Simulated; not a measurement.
# PbO2 (PbO2): a point defect seen from the nuclei (Zr on a Pb site), part 2 of 4

How do the nuclei near a point defect see it? The defect is Zr on a Pb site in PbO2 (PbO2) (cell charge 0), first unrelaxed. The cell is a supercell built from a structure deposited in the COD (listed for 16.0 GPa). Planned: a single point, then a relaxation, then r2SCAN, then a check of total_charge.

DFT, PBE, plane-wave PAW, default files, scalar-relativistic, as far as a step names no other. Earlier steps stand in the parts before.

## 3. Ions relaxed

input.yaml: that of step 2 with these lines changed.

```diff
@@ -44 +44,8 @@
     contact_densities: true
+  write_density: true
+  write_potential: true
+  elf: true
+  volumetric_format: npy
+relax:
+  f_tol: 0.03
+  max_steps: 40
```

Run with:

```sh
$ dft run input.yaml --threads 1 --pin off --max-ram 2560MiB --backend cpu --events-out ev --progress --plain --runs-dir out
```

What it wrote:

```text
Warning: output.stress: scf.convergence.dr2_threshold = 1e-7 eV (the SCF's general default) is looser than the 2.4e-9 eV advised for a printed stress (1e-10 eV for each atom of the cell: 24). What an SCF threshold leaves in a stress goes as its square root, and in the free energy as the threshold itself, and one threshold admits the most on a small cell: of the crystals measured, under no hybrid functional and no lock of the moments, on runs that ended without the residual-converged pass, on stresses that held no estimate of that error, the worst erred by over 100 MPa in a component at 1e-7 eV an atom and by under 5 at 1e-10. Every solve of this run answers to scf.convergence.dr2_threshold, and the tensor of one is reported: a single SCF on the reported geometry and on this run's grids (its basis.xc_grid and basis.ecutrho_ratio typed), with scf.convergence.dr2_threshold at 2.4e-9 eV or tighter, prints it and tightens no other solve. Else set scf.convergence.dr2_threshold to 2.4e-9 eV or tighter. The threshold is an SCF's pass mark: one that does not reach it within its budget of iterations ends unconverged, or closes short of it on a stop that the run arms, and scf.convergence.dr2_threshold's page says what that costs each kind of run
Warning: RAYON_NUM_THREADS=1 ignored (pool sized by the plan → 1); use --threads N
Zr, Pb: output.efg is read without spin–orbit coupling, which moves field gradients at and beside such atoms by some per cent and up to a factor of two; PAW files take it under magnetization.noncollinear and magnetization.spin_orbit
[... 10 set-up lines as earlier in the session ...]
Crystal: 24 atoms, lattice volume = 271.593 Å³
Basis set: ecut = 420 eV, 5209 PW (Γ), exchange–correlation on 100×100×100 points (8 copies of the dense FFT grid, shifted against one another)
Bands: 127, of which v1, the nominal top of the filled ones, is band 103 counted from 1 (102 counted from 0)
[... 2 set-up lines as earlier in the session ...]
k-points: 4 of 27
[... 10 set-up lines as earlier in the session ...]
SCF iter   1: F=—  HF=-96589.288394 eV  |F-HF|=—  |Δ(HF+E_count)|=         —  Δρ=5.95e-3  dr2=1.57e-1  ethr=1.77e-3  ⟨swp⟩=6.5  Hψ=2345  notcnv=0  defer=30
preconditioner: auto → LDOS  [insulator: Δε(μ)=1.246 eV  Ē_g=16.556 eV  σ=0.010 eV  W_gap=0.83  n_scr=64 (ndim 8)  ℏωp=32.2 eV  f_vac=0.038  D(μ)=6.17/eV (n_scr^D=50)  ε∞_Penn≈4.8  β→1.0]
SCF iter   2: F=—  HF=-96589.334169 eV  |F-HF|=—  |Δ(HF+E_count)|=   4.58e-2  Δρ=7.77e-3  dr2=2.91e-1  ethr=7.61e-5  ⟨swp⟩=4.0  Hψ=1110  notcnv=0  defer=60
SCF iter   3: F=—  HF=-96589.265509 eV  |F-HF|=—  |Δ(HF+E_count)|=   6.87e-2  Δρ=1.99e-3  dr2=2.19e-2  ethr=7.61e-5  ⟨swp⟩=4.0  Hψ=988  notcnv=0  defer=60
SCF iter   4: F=—  HF=-96589.258525 eV  |F-HF|=—  |Δ(HF+E_count)|=   6.98e-3  Δρ=5.46e-4  dr2=8.69e-4  ethr=1.06e-5  ⟨swp⟩=3.2  Hψ=1016  notcnv=0  defer=60
SCF iter   5: F=—  HF=-96589.258318 eV  |F-HF|=—  |Δ(HF+E_count)|=   2.07e-4  Δρ=1.30e-4  dr2=9.75e-5  ethr=4.22e-7  ⟨swp⟩=3.0  Hψ=999  notcnv=0  defer=60
SCF iter   6: F=-96589.258295 eV  HF=-96589.258300 eV  |F-HF|=4.28e-6  |Δ(HF+E_count)|=   1.86e-5  Δρ=4.93e-5  dr2=5.93e-6  ethr=1.09e-8  ⟨swp⟩=14.2  Hψ=5168  notcnv=0
SCF 1 converged in 6 iterations: F = -96589.258295 eV  dr2 = 5.93e-6
relax step   1: F+E_penalty+E_count = -96589.25829544 eV  Δ(F+E_penalty+E_count) = +0.000e0 eV  max|allowed force component| = 5.998e-1 eV/Å  Δτ_max = 0.0000 Å  (6 SCF iters, dr2 threshold 2.25e-5 eV, accepted)
Initial density: handed on by an earlier stage of this run
Initial wavefunctions: those handed on with the density
iter 1 solved again at ethr=1.48e-4 eV; its pass at ethr=3.10e-3 eV (dr2=3.05e-1 eV) is discarded
SCF iter   1: F=—  HF=-96589.490723 eV  |F-HF|=—  |Δ(HF+E_count)|=         —  Δρ=6.85e-3  dr2=3.19e-1  ethr=1.48e-4  ⟨swp⟩=2.0  Hψ=1928  notcnv=0  defer=62
preconditioner: auto → LDOS  [insulator: Δε(μ)=1.099 eV  Ē_g=16.588 eV  σ=0.010 eV  W_gap=0.83  n_scr=64 (ndim 8)  ℏωp=32.2 eV  f_vac=0.040  D(μ)=6.17/eV (n_scr^D=50)  ε∞_Penn≈4.8  β→1.0]
SCF iter   2: F=—  HF=-96589.565212 eV  |F-HF|=—  |Δ(HF+E_count)|=   7.45e-2  Δρ=8.08e-3  dr2=4.48e-1  ethr=1.48e-4  ⟨swp⟩=4.0  Hψ=1062  notcnv=0  defer=62
SCF iter   3: F=—  HF=-96589.440062 eV  |F-HF|=—  |Δ(HF+E_count)|=   1.25e-1  Δρ=2.97e-3  dr2=4.85e-2  ethr=1.48e-4  ⟨swp⟩=2.8  Hψ=975  notcnv=0  defer=64
SCF iter   4: F=—  HF=-96589.426676 eV  |F-HF|=—  |Δ(HF+E_count)|=   1.34e-2  Δρ=4.13e-4  dr2=1.39e-3  ethr=2.35e-5  ⟨swp⟩=3.0  Hψ=977  notcnv=0  defer=66
SCF iter   5: F=—  HF=-96589.425857 eV  |F-HF|=—  |Δ(HF+E_count)|=   8.19e-4  Δρ=2.19e-4  dr2=1.81e-4  ethr=6.72e-7  ⟨swp⟩=2.8  Hψ=897  notcnv=0  defer=66
SCF iter   6: F=-96589.425803 eV  HF=-96589.425806 eV  |F-HF|=2.71e-6  |Δ(HF+E_count)|=   5.13e-5  Δρ=5.43e-5  dr2=5.86e-6  ethr=1.09e-8  ⟨swp⟩=13.2  Hψ=5367  notcnv=0
SCF 2 converged in 6 iterations: F = -96589.425803 eV  dr2 = 5.86e-6
relax step   2: F+E_penalty+E_count = -96589.42580334 eV  Δ(F+E_penalty+E_count) = -1.675e-1 eV  max|allowed force component| = 3.067e-1 eV/Å  Δτ_max = 0.0710 Å  (6 SCF iters, dr2 threshold 2.25e-5 eV, accepted)
SCF iter   1: F=—  HF=-96589.478082 eV  |F-HF|=—  |Δ(HF+E_count)|=         —  Δρ=1.73e-3  dr2=1.73e-2  ethr=1.46e-4  ⟨swp⟩=5.2  Hψ=1161  notcnv=0  defer=68
preconditioner: auto → LDOS  [insulator: Δε(μ)=1.139 eV  Ē_g=16.630 eV  σ=0.010 eV  W_gap=0.83  n_scr=64 (ndim 8)  ℏωp=32.2 eV  f_vac=0.040  D(μ)=6.17/eV (n_scr^D=50)  ε∞_Penn≈4.7  β→1.0]
SCF iter   2: F=—  HF=-96589.485947 eV  |F-HF|=—  |Δ(HF+E_count)|=   7.87e-3  Δρ=2.46e-3  dr2=4.24e-2  ethr=8.42e-6  ⟨swp⟩=4.0  Hψ=1160  notcnv=0  defer=62
SCF iter   3: F=—  HF=-96589.474290 eV  |F-HF|=—  |Δ(HF+E_count)|=   1.17e-2  Δρ=3.98e-4  dr2=6.84e-4  ethr=8.42e-6  ⟨swp⟩=3.5  Hψ=954  notcnv=0  defer=62
SCF iter   4: F=—  HF=-96589.473585 eV  |F-HF|=—  |Δ(HF+E_count)|=   7.05e-4  Δρ=1.04e-4  dr2=4.05e-5  ethr=3.32e-7  ⟨swp⟩=2.2  Hψ=941  notcnv=0  defer=62
SCF iter   5: F=-96589.473572 eV  HF=-96589.473575 eV  |F-HF|=3.33e-6  |Δ(HF+E_count)|=   1.03e-5  Δρ=3.83e-5  dr2=3.95e-6  ethr=2.85e-9  ⟨swp⟩=14.2  Hψ=4999  notcnv=0
SCF 3 converged in 5 iterations: F = -96589.473572 eV  dr2 = 3.95e-6
relax step   3: F+E_penalty+E_count = -96589.47357185 eV  Δ(F+E_penalty+E_count) = -4.777e-2 eV  max|allowed force component| = 2.523e-2 eV/Å  Δτ_max = 0.0205 Å  (5 SCF iters, dr2 threshold 5.88e-6 eV, accepted)
iter 1 solved again at ethr=1.95e-9 eV; its pass at ethr=3.10e-3 eV (dr2=4.03e-6 eV) is discarded
SCF iter   1: F=—  HF=-96589.473806 eV  |F-HF|=—  |Δ(HF+E_count)|=         —  Δρ=3.89e-5  dr2=4.01e-6  ethr=1.95e-9  ⟨swp⟩=1.0  Hψ=1239  notcnv=0  defer=62
preconditioner: auto → LDOS  [insulator: Δε(μ)=1.139 eV  Ē_g=16.615 eV  σ=0.010 eV  W_gap=0.83  n_scr=64 (ndim 8)  ℏωp=32.2 eV  f_vac=0.040  D(μ)=6.17/eV (n_scr^D=50)  ε∞_Penn≈4.8  β→1.0]
SCF iter   2: F=—  HF=-96589.473575 eV  |F-HF|=—  |Δ(HF+E_count)|=   2.31e-4  Δρ=3.31e-5  dr2=2.43e-6  ethr=1.94e-9  ⟨swp⟩=2.8  Hψ=867  notcnv=0  defer=62
SCF iter   3: F=—  HF=-96589.473575 eV  |F-HF|=—  |Δ(HF+E_count)|=   6.47e-7  Δρ=8.71e-6  dr2=3.02e-7  ethr=1.18e-9  ⟨swp⟩=2.0  Hψ=827  notcnv=0  defer=62
SCF iter   4: F=-96589.473575 eV  HF=-96589.473575 eV  |F-HF|=7.78e-8  |Δ(HF+E_count)|=   2.42e-8  Δρ=4.12e-6  dr2=8.66e-8  ethr=4.85e-11  ⟨swp⟩=11.8  Hψ=3654  notcnv=0
SCF 4 converged in 4 iterations: F = -96589.473575 eV  dr2 = 8.66e-8
relax step   4: F+E_penalty+E_count = -96589.47357455 eV  Δ(F+E_penalty+E_count) = -2.701e-6 eV  max|allowed force component| = 2.506e-2 eV/Å  Δτ_max = 0.0000 Å  (4 SCF iters, accepted)
NSCF: frozen V_eff on 4 k-points
the band table was solved once a step of the walk had ended and its energy, with any forces and stress, was formed, with the checks that follow a solve (2380 applications of the Hamiltonian). They found nothing against the state; the energy, forces and stress were not computed again (output.eigenvalues in the input reference)
SCF converged after 4 iterations
Free energy (F): -96589.473575 eV
Harris-Foulkes:  -96589.473575 eV  (|F-HF|=7.78e-8)
Internal energy: -96589.471572 eV  (E = F + TS)
E sigma→0 (E₀):  -96589.472573 eV
Entropy (-TS):   -0.002002 eV (-0.083 meV/atom)
Fermi energy:    12.345791 eV
--- Per-component energies (eV) ---
  E_band       = 317.293621
  E_kinetic    = 5237.053845
  E_local      = -10703.547036  (includes V_loc(G=0)·N_el)
  E_nonlocal   = 3344.353770
  E_hartree    = 4099.431951
  E_xc         = -2870.111393
  E_vxc        = -2610.134519  (∫ρ·V_xc dr)
  E_paw        = -78422.185339  (= ΣΔE_a)
  E_vpaw       = -3149.331907  (= ΣTr[D̂ρ^β])
  E_aug_tail   = 0.039278  (compensation charges beyond the density's cutoff)
  E_ewald      = -17274.506647
  E_smearing   = -0.002002  (= −TS)
  E_closure    = -0.000000  (closes the sum)
  Σ components = -96589.473575   (vs F -96589.473575, Δ=0.00e0)
--- Forces (eV/Å), atoms counted from 1 ---
  atom   1  Zr     0.00000000     0.00000000    -0.00000000
  atom   2  Pb     0.00000000    -0.00000000     0.00000000
  atom   3  Pb     0.00000000     0.00000000    -0.00000000
  atom   4  Pb    -0.00000000    -0.00000000    -0.00000000
  atom   5  Pb    -0.00000000    -0.00000000    -0.00000000
  atom   6  Pb     0.00000000     0.00000000     0.00000000
  atom   7  Pb    -0.00000000     0.00000000    -0.00000000
  atom   8  Pb    -0.00000000     0.00000000    -0.00000000
  atom   9  O      0.00459244     0.00459244     0.00459244
  atom  10  O     -0.00459244    -0.00459244     0.00459244
  atom  11  O     -0.00459244     0.00459244    -0.00459244
  atom  12  O     -0.02505507     0.02505507     0.02505507
  atom  13  O      0.00459244    -0.00459244    -0.00459244
  atom  14  O      0.02505507    -0.02505507     0.02505507
  atom  15  O      0.02505507     0.02505507    -0.02505507
  atom  16  O     -0.02505507    -0.02505507    -0.02505507
  atom  17  O      0.02505507     0.02505507     0.02505507
  atom  18  O     -0.02505507    -0.02505507     0.02505507
  atom  19  O     -0.02505507     0.02505507    -0.02505507
  atom  20  O     -0.00459244     0.00459244     0.00459244
  atom  21  O      0.02505507    -0.02505507    -0.02505507
  atom  22  O      0.00459244    -0.00459244     0.00459244
  atom  23  O      0.00459244     0.00459244    -0.00459244
  atom  24  O     -0.00459244    -0.00459244    -0.00459244
  max |Σ_I F_I| component: 4.25e-17 eV/Å
--- Stress (GPa, compression-positive) ---
       25.963915       0.000000      -0.000000
       -0.000000      25.963915      -0.000000
       -0.000000      -0.000000      25.963915
  P = ⅓ Tr σ = 25.9639 GPa (259.639 kbar)
--- PAW observables at the nuclei: V_zz in 10²¹ V/m², potentials from the cell's mean, atoms counted from 1 ---
  atom   1  Zr V_zz =    -0.000000   η = 0.0000   by run symmetry: forbidden   C_q = +0.0000 MHz
            electrostatic potential = -5929.681135 V   contact ρ = 490528.204414 e/Å³
  atom   2  Pb V_zz =    +1.872747   η = 0.6555   by run symmetry: allowed
            electrostatic potential = -17484.364431 V   contact ρ = 16531347.151751 e/Å³
  atom   3  Pb V_zz =    +1.872747   η = 0.6555   by run symmetry: allowed
            electrostatic potential = -17484.364431 V   contact ρ = 16531347.151751 e/Å³
  atom   4  Pb V_zz =    +1.872747   η = 0.6555   by run symmetry: allowed
            electrostatic potential = -17484.364431 V   contact ρ = 16531347.151751 e/Å³
  atom   5  Pb V_zz =    +1.872747   η = 0.6555   by run symmetry: allowed
            electrostatic potential = -17484.364431 V   contact ρ = 16531347.151751 e/Å³
  atom   6  Pb V_zz =    +1.872747   η = 0.6555   by run symmetry: allowed
            electrostatic potential = -17484.364431 V   contact ρ = 16531347.151751 e/Å³
  atom   7  Pb V_zz =    +1.872747   η = 0.6555   by run symmetry: allowed
            electrostatic potential = -17484.364431 V   contact ρ = 16531347.151751 e/Å³
  atom   8  Pb V_zz =    +0.000000   η = 0.0000   by run symmetry: forbidden
            electrostatic potential = -17484.208606 V   contact ρ = 16531375.741118 e/Å³
  atom   9  O  V_zz =    -2.284213   η = 0.0000   by run symmetry: allowed   C_q = +1.4128 MHz
            electrostatic potential = -631.780436 V   contact ρ = 2159.152774 e/Å³
  atom  10  O  V_zz =    -2.284213   η = 0.0000   by run symmetry: allowed   C_q = +1.4128 MHz
            electrostatic potential = -631.780436 V   contact ρ = 2159.152774 e/Å³
  atom  11  O  V_zz =    -2.284213   η = 0.0000   by run symmetry: allowed   C_q = +1.4128 MHz
            electrostatic potential = -631.780436 V   contact ρ = 2159.152774 e/Å³
  atom  12  O  V_zz =    -0.040509   η = 0.0000   by run symmetry: allowed   C_q = +0.0251 MHz
            electrostatic potential = -631.467616 V   contact ρ = 2160.090979 e/Å³
  atom  13  O  V_zz =    -2.284213   η = 0.0000   by run symmetry: allowed   C_q = +1.4128 MHz
            electrostatic potential = -631.780436 V   contact ρ = 2159.152774 e/Å³
  atom  14  O  V_zz =    -0.040509   η = 0.0000   by run symmetry: allowed   C_q = +0.0251 MHz
            electrostatic potential = -631.467616 V   contact ρ = 2160.090979 e/Å³
  atom  15  O  V_zz =    -0.040509   η = 0.0000   by run symmetry: allowed   C_q = +0.0251 MHz
            electrostatic potential = -631.467616 V   contact ρ = 2160.090979 e/Å³
  atom  16  O  V_zz =    -0.040509   η = 0.0000   by run symmetry: allowed   C_q = +0.0251 MHz
            electrostatic potential = -631.467616 V   contact ρ = 2160.090979 e/Å³
  atom  17  O  V_zz =    -0.040509   η = 0.0000   by run symmetry: allowed   C_q = +0.0251 MHz
            electrostatic potential = -631.467616 V   contact ρ = 2160.090979 e/Å³
  atom  18  O  V_zz =    -0.040509   η = 0.0000   by run symmetry: allowed   C_q = +0.0251 MHz
            electrostatic potential = -631.467616 V   contact ρ = 2160.090979 e/Å³
  atom  19  O  V_zz =    -0.040509   η = 0.0000   by run symmetry: allowed   C_q = +0.0251 MHz
            electrostatic potential = -631.467616 V   contact ρ = 2160.090979 e/Å³
  atom  20  O  V_zz =    -2.284213   η = 0.0000   by run symmetry: allowed   C_q = +1.4128 MHz
            electrostatic potential = -631.780436 V   contact ρ = 2159.152774 e/Å³
  atom  21  O  V_zz =    -0.040509   η = 0.0000   by run symmetry: allowed   C_q = +0.0251 MHz
            electrostatic potential = -631.467616 V   contact ρ = 2160.090979 e/Å³
  atom  22  O  V_zz =    -2.284213   η = 0.0000   by run symmetry: allowed   C_q = +1.4128 MHz
            electrostatic potential = -631.780436 V   contact ρ = 2159.152774 e/Å³
  atom  23  O  V_zz =    -2.284213   η = 0.0000   by run symmetry: allowed   C_q = +1.4128 MHz
            electrostatic potential = -631.780436 V   contact ρ = 2159.152774 e/Å³
  atom  24  O  V_zz =    -2.284213   η = 0.0000   by run symmetry: allowed   C_q = +1.4128 MHz
            electrostatic potential = -631.780436 V   contact ρ = 2159.152774 e/Å³
--- Band table (eV) ---
[... 4 lines left out ...]
--- Relaxed structure (4 steps of the walk, 4 accepted, 0 SCFs on fresh bases) ---
  F+E_penalty+E_count = -96589.47357455 eV   max|allowed force component| = 2.506e-2 eV/Å
  atoms:
    - { symbol: Zr, position: [1.2656056488157493e-19, 1.6874741984210367e-19, -9.843599490789171e-20] }
    - { symbol: Pb, position: [1.4765399236183918e-19, 1.4765399236183918e-19, 0.5] }
    - { symbol: Pb, position: [0.0, 0.5, 0.0] }
    - { symbol: Pb, position: [0.0, 0.5, 0.5] }
    - { symbol: Pb, position: [0.5, 0.0, 0.0] }
    - { symbol: Pb, position: [0.5, 0.0, 0.5] }
    - { symbol: Pb, position: [0.5, 0.5, 0.0] }
    - { symbol: Pb, position: [0.5, 0.5, 0.5] }
    - { symbol: O, position: [0.1221648711798227, 0.1221648711798227, 0.1221648711798227] }
    - { symbol: O, position: [0.1221648711798227, 0.1221648711798227, 0.633505386460532] }
    - { symbol: O, position: [0.12216487117982272, 0.633505386460532, 0.12216487117982266] }
    - { symbol: O, position: [0.1225593127470268, 0.6258135624176577, 0.6258135624176577] }
    - { symbol: O, position: [0.633505386460532, 0.12216487117982272, 0.12216487117982266] }
    - { symbol: O, position: [0.6258135624176577, 0.1225593127470268, 0.6258135624176577] }
    - { symbol: O, position: [0.6258135624176577, 0.6258135624176577, 0.1225593127470268] }
    - { symbol: O, position: [0.6258135624176577, 0.6258135624176577, 0.6258135624176577] }
    - { symbol: O, position: [0.3741864375823422, 0.3741864375823422, 0.3741864375823422] }
    - { symbol: O, position: [0.3741864375823422, 0.3741864375823422, 0.8774406872529732] }
    - { symbol: O, position: [0.3741864375823422, 0.8774406872529732, 0.37418643758234227] }
    - { symbol: O, position: [0.3664946135394679, 0.8778351288201774, 0.8778351288201773] }
    - { symbol: O, position: [0.8774406872529732, 0.3741864375823422, 0.37418643758234227] }
    - { symbol: O, position: [0.8778351288201774, 0.3664946135394679, 0.8778351288201773] }
    - { symbol: O, position: [0.8778351288201774, 0.8778351288201774, 0.3664946135394679] }
    - { symbol: O, position: [0.8778351288201774, 0.8778351288201774, 0.8778351288201774] }
--- Löwdin populations: 24 sites ---
  site symbol       q [e]
     0     Zr     10.4592
     1     Pb     12.4197
     2     Pb     12.4197
     3     Pb     12.4197
     4     Pb     12.4197
     5     Pb     12.4197
     6     Pb     12.4197
     7     Pb     12.4310
     8      O      6.7175
     9      O      6.7175
    10      O      6.7175
    11      O      6.7141
    12      O      6.7175
    13      O      6.7141
    14      O      6.7141
    15      O      6.7141
    16      O      6.7141
    17      O      6.7141
    18      O      6.7141
    19      O      6.7175
    20      O      6.7141
    21      O      6.7175
    22      O      6.7175
    23      O      6.7175
  spilling = 0.005531 (of n_electrons = 206.000000)
```

Run time: 61 s. Hardware: 1 thread of Arm Neoverse V1, shared host; peak memory 0.69 GiB.

The steps of the relaxation:

```
step  energy change (eV)  largest force component (eV/Å)
   1              0.0000                           0.600
   2             -0.1675                           0.307
   3             -0.2153                           0.025
   4             -0.2153                           0.025
```

Largest displacement: 0.050 Å (atom 24 and its like, O); mean 0.022 Å.

At the end: no gap over 0.1 eV on the mesh, largest force 0.043 eV/Å, pressure 26.0 GPa.

Against step 2 (V_zz in 10²¹ V/m²):

```
site          atoms  V_zz, PBE  V_zz, PBE relaxed  η, PBE  η, PBE relaxed
  Zr              1       0.00               0.00       –               –
  O9   9, 10, 11, …      -2.48              -2.28    0.00            0.00
 Pb2     2, 3, 4, …       1.55               1.87    0.20            0.66
 O12  12, 14, 15, …      -0.18             -0.041    0.00            0.00
 Pb8              8       0.00               0.00       –               –
```

The printed gradients, by site:

```
site              atoms  distance from the defect (Å)  V_zz (10²¹ V/m²)     η    C_Q (MHz)
  Zr                  1                          0.00              0.00     –     0 (⁹¹Zr)
  O9   9, 10, 11, 13, …                          2.18             -2.28  0.00   1.41 (¹⁷O)
 Pb2      2, 3, 4, 5, …                          3.63              1.87  0.66            –
 O12  12, 14, 15, 16, …                          4.26            -0.041  0.00  0.025 (¹⁷O)
 Pb8                  8                          5.14              0.00     –            –
```

Direction of the V_zz axis (Cartesian unit vector):

```
site  atom      x     y     z
 Pb2     2   0.71  0.71  0.00
  O9     9   0.58  0.58  0.58
 O12    12  -0.58  0.58  0.58
```

The sizes of the gradients above 0.15 moved by 21 % in the median, 77 % at the site that moves most (small gradients counted from 0.15; O12, -0.18 to -0.041).

Density in a lattice plane of the grid's cell (edges 7.27 and 7.27 Å, at 0.000 of the third edge), which holds Zr and Pb.

Ten even steps from ' ' (0.19 e/Å³) to '@' (10.44 e/Å³):
```
------..            ..--****--..            ..::
..::::..                ..::::..                
                                                
                                                
                                                
                                                
                                                
..                ..::::..                ..::::
**--..            ..--****--..            ..--**
@@##::              --##@@##--              ::##
****--..            ..--****--..            ..--
..::::..                ..::::..                
                                                
                                                
                                                
                                                
                                                
..                ..::::..                ..::::
--::..            ..--****--..            ..----
::--::              --##@@##--              ::--
```
Columns run along the first of these edges and rows up along the second, over one cell in 24 and 20 even steps from the bottom left corner. Atoms in the plane (fractional): Zr at (0.00, 1.00), Pb at (1.00, 0.50), Pb at (0.50, 0.00), Pb at (0.50, 0.50).

ELF in the same plane.

Ten even steps from ' ' (0.00) to '@' (0.81):
```
####@@%%::::----::::--..    ..--::::----::::##@@
@@@@@@##::--##%%##==::----::----::::**%%%%++::++
::====::..::##@@@@%%==..::------::::**%%@@@@++..
  ..::::....--##@@%%**......::::....::**%%@@##::
  --##%%**--..::++**++..  ::++##++::  ::++**++::
..::##@@@@##--....::::....::**@@@@##--....::::..
::::==%%@@@@**::::------::..==%%@@@@**::::------
----::==####**::::----::----::==##%%**--::--::::
  ..--::::::::::::--..    ..--::::----::::--..  
    ::--....  ....--::      ::--....  ....--::  
    ..--::::----::::--..    ..--::::::::::::--..
--::::--::--**%%##==::----::----::::**####==::--
::------::::**@@@@%%==..::------::::**@@@@%%==::
....::::....--##@@@@**::....::::....--##@@@@##::
  ::++**++::  ::++##++::  ..++**++::..--**%%##--
  ::##@@%%**::....::::......**%%@@##--....::::..
::..++@@@@%%**::::------::..==%%@@@@##::..::====
@@++::++%%%%**::::----::----::==##%%##--::##@@@@
##@@##::::----::::--..    ..--::::----::::%%@@##
  ++@@++      ....--::      ::--....      ++@@++
```
Columns run along the first of these edges and rows up along the second, over one cell in 24 and 20 even steps from the bottom left corner. Atoms in the plane (fractional): Zr at (0.00, 1.00), Pb at (1.00, 0.50), Pb at (0.50, 0.00), Pb at (0.50, 0.50).

Both are smooth fields of the valence electrons: close to the nuclei they are not physical.

Outside the cores ELF peaks at 0.85 in the shell around O, 0.6 Å from O.

(Continued in part 3 of 4.)
